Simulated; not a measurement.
**SiH₂Br (doublet): one geometry, many settings at distance Br1–H2 along a hydrogen transfer = 1.652 Å**

Aim: run SiH₂Br (doublet) at one geometry under a spread of methods and options, and see what each costs and gives.

Method: the settings change from run to run; program: unnamed code, Gaussian basis.

10 further runs of the same task are left out: 8 that didn't finish, 2 set aside as unsound or not needed.

### 1 The system

The geometry derives from fragments relaxed apart (PBE0/def2-TZVP) and kept rigid, so it is no stationary point. A hydrogen atom is moved between rigid fragments. No spin-orbit coupling is included. The filled d shell of Br may be among the frozen orbitals whatever the setting's name suggests; the logs give the count.

4 atoms, charge 0, spin multiplicity 2.

Atoms are counted from 1 here; the program's logs count them from 0.

Bond lengths: Br1–H2 1.652 Å, Si3–H4 1.532 Å.

### 2 CASSCF(3,2)/cc-pVDZ

in.yaml

```yaml
crystal:
  periodic: [false, false, false]
  atoms:
    - {symbol: Br, position_ang: [-2.347109, 0.369878, 0.000000]}
    - {symbol: H, position_ang: [-0.695109, 0.369878, 0.000000]}
    - {symbol: Si, position_ang: [1.322891, 0.369878, 0.000000]}
    - {symbol: H, position_ang: [1.719326, -1.109635, 0.000000]}
basis:
  gaussian: {orbitals: cc-pVDZ, point_charges: [{charge: 0.50, position_ang: [5.694, -0.212, -0.628]}]}
magnetization: {spin_polarized: false, initial_magnetization: 1}
correlation: {active_space: {window: {electrons: 3, orbitals: 2}, states: [{multiplicity: 2, weights: [0.5, 1]}], root: 1}}
```

Run with:

```bash
dft run in.yaml --threads 1 --pin off --events-out ev --progress --plain --max-ram 2393MiB
```

Output:

```text
Functional definition: HF
  name "HF"
  cite "Fock, Z. Phys. 61, 126 (1930) doi:10.1007/BF01340294"
  parent pbe
  exchange = exact_x
  correlation = 0
1029 factors; integrals over basis functions are off by at most 1.9e-7 eV
mean field evaluation 1: about -77888.0229 eV, gradient 1.2e1 eV
mean field evaluation 2: about -77888.0241 eV, gradient 1.2e1 eV
mean field evaluation 4: about -77889.0449 eV, gradient 1.4e0 eV
mean field evaluation 8: about -77889.0705 eV, gradient 3.6e-3 eV
mean field evaluation 16: about -77889.0694 eV, gradient 2.9e-1 eV
mean field evaluation 32: about -77889.0469 eV, gradient 1.8e0 eV
mean field -77889.07045953 eV, -2862.3705442796 hartree, gradient 1.6e-6 eV, S^2 0.750000; 6 other end points of the search recorded, 0 dependent functions left out
reference -77889.07045953 eV, -2862.3705442796 hartree; 26, 25 occupied and 29, 30 virtual orbitals, 1029 factors
state -77888.36096263 eV, -2862.3444707492 hartree
state -77886.31978430 eV, -2862.2694588295 hartree
Total energy: -77886.31978430 eV, -2862.2694588295 hartree
```

Run time: 6 s. Hardware: 1 thread of Arm Neoverse V1, shared host.

From the report: 2 determinants; active occupations (of the averaged states) 1.67, 1.33.

### 3 CCSD/6-31G*

in.yaml

```yaml
crystal:
  periodic: [false, false, false]
  atoms:
    - {symbol: Br, position_ang: [-2.347109, 0.369878, 0.000000]}
    - {symbol: H, position_ang: [-0.695109, 0.369878, 0.000000]}
    - {symbol: Si, position_ang: [1.322891, 0.369878, 0.000000]}
    - {symbol: H, position_ang: [1.719326, -1.109635, 0.000000]}
basis:
  gaussian: {orbitals: "6-31G*"}
magnetization: {spin_polarized: false, initial_magnetization: 1}
hamiltonian: {xc: {name: PBE0}}
correlation: {method: ccsd, electrons: outside_noble_gas}
```

Launched as before.

Output, shortened:

```text
Functional definition: PBE0
  name "PBE0"
  cite "Adamo & Barone, J. Chem. Phys. 110, 6158 (1999) doi:10.1063/1.478522"
  cite "Perdew, Burke & Ernzerhof, Phys. Rev. Lett. 77, 3865 (1996) doi:10.1103/PhysRevLett.77.3865"
  parent pbe
[...]
560 factors; integrals over basis functions are off by at most 9.8e-4 eV
[...]
mean field -77933.20413800 eV, -2863.9924270483 hartree, gradient 3.4e-6 eV, S^2 0.750000; 3 other end points of the search recorded, 0 dependent functions left out
[...]
19 core orbitals not correlated: weight in the atoms' cores, before any rotation towards them, 1.000 or more for the frozen orbitals, at most 0.000 for the correlated occupied ones
reference -77880.58619825 eV, -2862.0587534285 hartree; 7, 6 occupied and 32, 33 virtual orbitals, 560 factors
second order -5.14420046 eV of doubles, -0.21026050 eV of singles
cycle   1  -5.90772573 eV  change   -5.5e-1 eV  update   6.6e-2
[...]
cycle  12  -6.17182946 eV  change    3.5e-6 eV  update   1.1e-5
Total energy: -77886.75802772 eV, -2862.2855639779 hartree
```

It took 8 s on 1 thread of Arm Neoverse V1, shared host.

From the report: correlation -6.1718 eV; T1 0.019; largest double amplitude 0.07. The orbitals are Kohn-Sham ones, so correlation energy and T1 don't compare with those on Hartree-Fock orbitals.

### 4 BCCD(T) on UHF/cc-pVDZ

in.yaml

```yaml
crystal:
  periodic: [false, false, false]
  atoms:
    - {symbol: Br, position_ang: [-2.347109, 0.369878, 0.000000]}
    - {symbol: H, position_ang: [-0.695109, 0.369878, 0.000000]}
    - {symbol: Si, position_ang: [1.322891, 0.369878, 0.000000]}
    - {symbol: H, position_ang: [1.719326, -1.109635, 0.000000]}
basis:
  gaussian: {orbitals: cc-pVDZ}
magnetization: {spin_polarized: true, initial_magnetization: 1}
hamiltonian: {pseudopotentials: {relativity: scalar}}
correlation: {method: bccd_t, electrons: outside_noble_gas}
scf: {lower_state_search: light}
```

Same command.

Output, shortened:

```text
Functional definition: HF
  name "HF"
  cite "Fock, Z. Phys. 61, 126 (1930) doi:10.1007/BF01340294"
  parent pbe
[...]
588 factors; integrals over basis functions are off by at most 1.8e-3 eV
[...]
mean field -78575.07491156 eV, -2887.5807429010 hartree, gradient 4.1e-6 eV, S^2 0.797149; 17 other end points of the search recorded, 0 dependent functions left out
determinant -78575.07491156 eV, -2887.5807429010 hartree, with singles and doubles -78581.49527918 eV, -2887.8166870595 hartree
determinant -78574.74232179 eV, -2887.5685204527 hartree, with singles and doubles -78581.14630179 eV, -2887.8038623768 hartree
determinant -78572.90257770 eV, -2887.5009111041 hartree, with singles and doubles -78579.16294542 eV, -2887.7309753746 hartree
determinant -78572.15373888 eV, -2887.4733917852 hartree, with singles and doubles -78578.11323668 eV, -2887.6923992897 hartree
[...]
determinant -78571.72825344 eV, -2887.4577554836 hartree, with singles and doubles -78577.96328154 eV, -2887.6868885400 hartree
determinant -78575.07491156 eV, -2887.5807429010 hartree, with singles and doubles -78581.49543705 eV, -2887.8166928608 hartree
determinant -78574.74232179 eV, -2887.5685204527 hartree, with singles and doubles -78581.16897868 eV, -2887.8046957371 hartree
19 core orbitals not correlated: weight in the atoms' cores, before any rotation towards them, 1.000 or more for the frozen orbitals, at most 0.000 for the correlated occupied ones
reference -78575.07491156 eV, -2887.5807429010 hartree; 7, 6 occupied and 29, 30 virtual orbitals, 588 factors
second order -5.37461467 eV of doubles, -0.00000000 eV of singles
cycle   1  -6.41678220 eV  change    3.7e-3 eV  update   5.2e-3
[...]
cycle   9  -6.41427702 eV  change    4.1e-6 eV  update   1.3e-5
perturbative correction -0.14349950 eV, -0.0052735094 hartree
Total energy: -78581.63268808 eV, -2887.8217367432 hartree
Relativity: scalar
```

Wall time 26 s (1 thread of Arm Neoverse V1, shared host).

From the report: ⟨S²⟩ of the determinant 0.797 (pure doublet: 0.75); correlation -6.5578 eV; largest double amplitude 0.07.

### 5 The runs in one table

```
                                                                    level         correlated  functions  energy (eV)  time
CASSCF(3,2)/cc-pVDZ (excited root 1 of an average, beside a point charge)                            55  -77886.3198   6 s
                                           CCSD/6-31G* (on PBE0 orbitals)  outside noble gas         58  -77886.7580   8 s
                                  BCCD(T) on UHF/cc-pVDZ (relativity set)  outside noble gas         55  -78581.6327  26 s
```

### 6 What came out

```
quantity                                                                           value
    runs                                                                               3
quickest  CASSCF(3,2)/cc-pVDZ (excited root 1 of an average, beside a point charge), 6 s
 slowest                                   BCCD(T) on UHF/cc-pVDZ (relativity set), 26 s
```

Total energies in different bases, with other cores or another treatment of relativity can't be set against each other. BCCD(T) on UHF/cc-pVDZ (relativity set) took 4 times as long as CASSCF(3,2)/cc-pVDZ (excited root 1 of an average, beside a point charge); the jobs differ in more than the method.
